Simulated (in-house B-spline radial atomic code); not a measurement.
**Fm⁷¹⁺: ionisation energy by several methods**

Aim: the ionisation energy of Fm⁷¹⁺ by several methods, each as the difference of two self-consistent energies (Fm⁷¹⁺ and the next ion, [Ar] 3d10).

The numbers are computed with in-house B-spline radial atomic code version 1 (non-relativistic, several functionals, spin-polarised, exact exchange averaged over the configuration; spherical all-electron atom at the radial basis limit), except any that are marked as measured or tabulated.

**1. What is computed**

```
element       : fermium (Z = 100)
charge        : +71
electrons     : 29
configuration : [Ar] 3d10 4s1
nucleus       : point
```

Outer shells as boxes (Hund's rule):

[Ar] 3d10 4s1
```
[Ar] core
3d [↑↓][↑↓][↑↓][↑↓][↑↓]
4s [↑ ]
```

Where spins are not typed, each open shell is filled with up spins first.

**2. CAM-B3LYP**

The run's settings:

```ini
Z = 100
electrons = 29.0
configuration = [Ar] 3d10 4s1
hamiltonian = nr
method = camb3lyp
spin_polarised = True
exact_exchange = averaged over the configuration
```

On the command line:

```
python run_scf.py task.json out
```

task.json lists these runs, among others, and the program works through them in turn.

Results of the run (chosen fields of its result record, rounded):

```text
{
  "status": "converged",
  "scf [iteration, energy, orbital gradient]": [
    [1, -26462.4265638, 16.3],
    [2, -26598.6751464, 1.59],
    [3, -26600.4614608, 0.691],
    [4, -26600.806316, 0.301],
    [5, -26600.8867079, 0.0384],
    [6, -26600.888021, 1.13e-05],
    [7, -26600.888021, 1.95e-07]
  ],
  "energy [hartree]": {"total": -26600.888021, "kinetic": 26599.2342212, "nuclear": -56690.0761248, "coulomb": 3803.08123259, "exact_exchange": -61.6992994773, "xc": -251.428050477},
  "orbitals [hartree, bohr; first row names the columns]": [
    ["name", "occ", "eps", "<r>", "<r^2>", "<1/r>", "r_max", "density_at_nucleus", "spin_orbit_zeta"],
    ["1s up", 1.0, -4570.4731, 0.01511, 0.00030494, 99.448, 0.010038, 314900.0, "-"],
    ["1s down", 1.0, -4570.3937, 0.015111, 0.00030495, 99.447, 0.010038, 314890.0, "-"],
    ["2s up", 1.0, -947.87426, 0.062865, 0.0046252, 23.741, 0.054094, 35844.0, "-"],
    ["2s down", 1.0, -947.80719, 0.062868, 0.0046255, 23.739, 0.054098, 35839.0, "-"],
    ["2p up", 3.0, -925.56349, 0.052955, 0.0033869, 23.772, 0.041817, "-", 95.672],
    ["2p down", 3.0, -925.51522, 0.052956, 0.003387, 23.772, 0.041818, "-", 95.67],
    ["3s up", 1.0, -362.04168, 0.15183, 0.026182, 9.6827, 0.14355, 8908.7, "-"],
    ["3s down", 1.0, -361.91898, 0.15183, 0.026179, 9.6816, 0.14358, 8905.6, "-"],
    ["3p up", 3.0, -351.513, 0.14339, 0.023683, 9.6377, 0.13411, "-", 23.293],
    ["3p down", 3.0, -351.42713, 0.14337, 0.023672, 9.6392, 0.13412, "-", 23.3],
    ["3d up", 5.0, -332.53982, 0.12354, 0.017626, 9.5591, 0.10383, "-", 3.9717],
    ["3d down", 5.0, -332.47963, 0.12352, 0.017618, 9.5603, 0.10382, "-", 3.9728],
    ["4s up", 1.0, -189.00408, 0.28621, 0.091939, 5.1009, 0.28775, 3285.9, "-"]
  ],
  "sum_r [bohr^k]": {"-1": 566.9008, "1": 3.159103, "2": 0.4927672},
  "density_at_nucleus [bohr^-3]": 722569.9,
  "spin_density_at_nucleus [bohr^-3]": 3302.72,
  "mass_velocity [hartree]": -8562.662,
  "darwin [hartree]": 6044.083,
  "radius_at_0.001 [bohr]": 0.6644,
  "radius_enclosing_fraction [bohr]": {"0.5": 0.1007, "0.9": 0.1973, "0.99": 0.3418},
  "slater [hartree]": {
    "F0(3d up,3d up)": 7.3206,
    "F2(3d up,3d up)": 3.7974,
    "F4(3d up,3d up)": 2.4595,
    "F0(3d up,3d down)": 7.3212,
    "F2(3d up,3d down)": 3.7978,
    "F4(3d up,3d down)": 2.4598,
    "F0(3d up,4s up)": 3.9519,
    "G2(3d up,4s up)": 0.35608,
    "F0(3d down,3d down)": 7.3218,
    "F2(3d down,3d down)": 3.7982,
    "F4(3d down,3d down)": 2.4601,
    "F0(3d down,4s up)": 3.9521,
    "F0(4s up,4s up)": 3.1263
  },
  "ionisation_energy [hartree]": 190.007957
}
```

It took 0.55 s on 1 thread, shared host.

The run also solves the next ion with the same method; the record keeps the difference, ionisation_energy. radius_at_0.001 is where the density falls to 0.001 electrons per bohr³.

Radial density 4πr²n(r) and radial functions P(r) = rR(r):

| r (bohr) | 4πr²n | 3d down | 4s up |
| --- | --- | --- | --- |
| 0.00102 | 7.703 | 0.0001 | 0.1869 |
| 0.00147 | 14.62 | 0.0002 | 0.2570 |
| 0.00211 | 26.51 | 0.0006 | 0.3448 |
| 0.00303 | 45.50 | 0.0016 | 0.4481 |
| 0.00436 | 72.33 | 0.0046 | 0.5546 |
| 0.00626 | 102.6 | 0.0128 | 0.6327 |
| 0.00900 | 125.2 | 0.0348 | 0.6259 |
| 0.0129 | 128.0 | 0.0902 | 0.4545 |
| 0.0186 | 118.9 | 0.2249 | 0.0424 |
| 0.0267 | 132.5 | 0.5142 | -0.5514 |
| 0.0384 | 172.5 | 1.0607 | -1.0124 |
| 0.0551 | 173.1 | 1.8774 | -0.7586 |
| 0.0792 | 144.2 | 2.7099 | 0.4431 |
| 0.114 | 157.4 | 2.9372 | 1.4633 |
| 0.164 | 104.4 | 2.1336 | 0.4238 |
| 0.235 | 24.47 | 0.8942 | -1.8240 |
| 0.338 | 4.889 | 0.1670 | -2.0334 |
| 0.485 | 0.4050 | 0.0101 | -0.6344 |
| 0.697 | 0.002322 | 0.0001 | -0.0482 |
| 1.00 | 3.286e-07 | 0.0000 | -0.0006 |

Clear maxima of the radial density (full grid of the record): 0.011, 0.046, 0.11 bohr.

**3. r2SCAN0**

Settings: those of step 2 with these lines changed.

```diff
@@ -4,3 +4,3 @@
 hamiltonian = nr
-method = camb3lyp
+method = r2scan0
 spin_polarised = True
```

From the record:

```text
{
  "status": "converged",
  "scf [iteration, energy, orbital gradient]": [
    [1, -26600.5699638, 0.24],
    [2, -26600.5752254, 0.00327],
    [3, -26600.5752258, 0.00166],
    [4, -26600.5752259, 0.000843],
    [5, -26600.575226, 1.48e-05],
    [6, -26600.575226, 2.52e-07]
  ],
  "energy [hartree]": {"total": -26600.575226, "kinetic": 26598.9031321, "nuclear": -56689.6582657, "coulomb": 3803.00488967, "exact_exchange": -77.9211543123, "xc": -234.903827718},
  "orbitals [hartree, bohr; first row names the columns]": [
    ["name", "occ", "eps", "<r>"],
    ["1s up", 1.0, -4574.7221, 0.015112],
    ["1s down", 1.0, -4574.6393, 0.015112],
    ["2s up", 1.0, -949.85283, 0.062859],
    ["2s down", 1.0, -949.7837, 0.062863],
    ["2p up", 3.0, -927.18744, 0.052966],
    ["2p down", 3.0, -927.13902, 0.052967],
    ["3s up", 1.0, -362.89387, 0.15168],
    ["3s down", 1.0, -362.7765, 0.15171],
    ["3p up", 3.0, -352.1832, 0.14333],
    ["3p down", 3.0, -352.09724, 0.14332],
    ["3d up", 5.0, -332.96286, 0.12356],
    ["3d down", 5.0, -332.89307, 0.12354],
    ["4s up", 1.0, -188.91003, 0.28655]
  ],
  "sum_r [bohr^k]": {"-1": 566.8966, "1": 3.159162, "2": 0.4928061},
  "ionisation_energy [hartree]": 189.73842
}
```

It took 0.38 s on 1 thread, shared host.

Meta-GGA runs start from a PBE run whose iterations are not counted.

**4. B3LYP**

Settings: those of step 3 with these lines changed.

```diff
@@ -4,3 +4,3 @@
 hamiltonian = nr
-method = r2scan0
+method = b3lyp
 spin_polarised = True
```

From the record:

```text
{
  "status": "converged",
  "scf [iteration, energy, orbital gradient]": [
    [1, -26461.6169051, 16.3],
    [2, -26597.8062542, 1.59],
    [3, -26599.6071401, 0.693],
    [4, -26599.9544385, 0.302],
    [5, -26600.0352687, 0.0387],
    [6, -26600.0366008, 1e-05],
    [7, -26600.0366008, 2.5e-07]
  ],
  "energy [hartree]": {"total": -26600.0366008, "kinetic": 26598.0243907, "nuclear": -56688.8081172, "coulomb": 3803.01698817, "exact_exchange": -62.3326677141, "xc": -249.937194819},
  "orbitals [hartree, bohr; first row names the columns]": [
    ["name", "occ", "eps", "<r>"],
    ["1s up", 1.0, -4570.4485, 0.015111],
    ["1s down", 1.0, -4570.3675, 0.015111],
    ["2s up", 1.0, -947.87538, 0.062867],
    ["2s down", 1.0, -947.8067, 0.062869],
    ["2p up", 3.0, -925.5635, 0.052956],
    ["2p down", 3.0, -925.5147, 0.052957],
    ["3s up", 1.0, -362.00228, 0.15183],
    ["3s down", 1.0, -361.87781, 0.15183],
    ["3p up", 3.0, -351.46972, 0.1434],
    ["3p down", 3.0, -351.38369, 0.14337],
    ["3d up", 5.0, -332.49064, 0.12354],
    ["3d down", 5.0, -332.4305, 0.12352],
    ["4s up", 1.0, -188.93124, 0.28622]
  ],
  "sum_r [bohr^k]": {"-1": 566.8881, "1": 3.159158, "2": 0.4927857},
  "ionisation_energy [hartree]": 190.005973
}
```

Run time: 0.44 s. Hardware: 1 thread, shared host.

**5. The ladder**

| method | rung | total energy (hartree) | ΔSCF (eV) | −ε highest (eV) | ΔSCF less tabulated (eV) |
| --- | --- | --- | --- | --- | --- |
| r2SCAN0 | global hybrid | -26600.5752 | 5163.05 | 5140.50 (4s up) | -696.95 |
| B3LYP | global hybrid | -26600.0366 | 5170.33 | 5141.08 (4s up) | -689.67 |
| CAM-B3LYP | range-separated hybrid | -26600.8880 | 5170.38 | 5143.06 (4s up) | -689.62 |

**Reading.** Tables give 5860 ± 60 eV (tabulated theoretical; NIST Atomic Spectra Database) for the ionisation energy. CAM-B3LYP misses by -689.62 eV, the least, and r2SCAN0 by -696.95 eV (12 %), the most. All methods miss on the same side by much the same amount, which points to something that they share. These runs lack relativity altogether, which can outweigh the gaps between the methods, so the nearest may be so by luck. These runs leave out relativity, which matters at this nuclear charge.

What each method cost (CPU seconds, one thread, shared host; runs marked * also made radial tables):

| method | CPU time | miss (eV) |
| --- | --- | --- |
| r2SCAN0* | 0.38 s | -696.95 |
| B3LYP | 0.44 s | -689.67 |
| CAM-B3LYP* | 0.55 s | -689.62 |
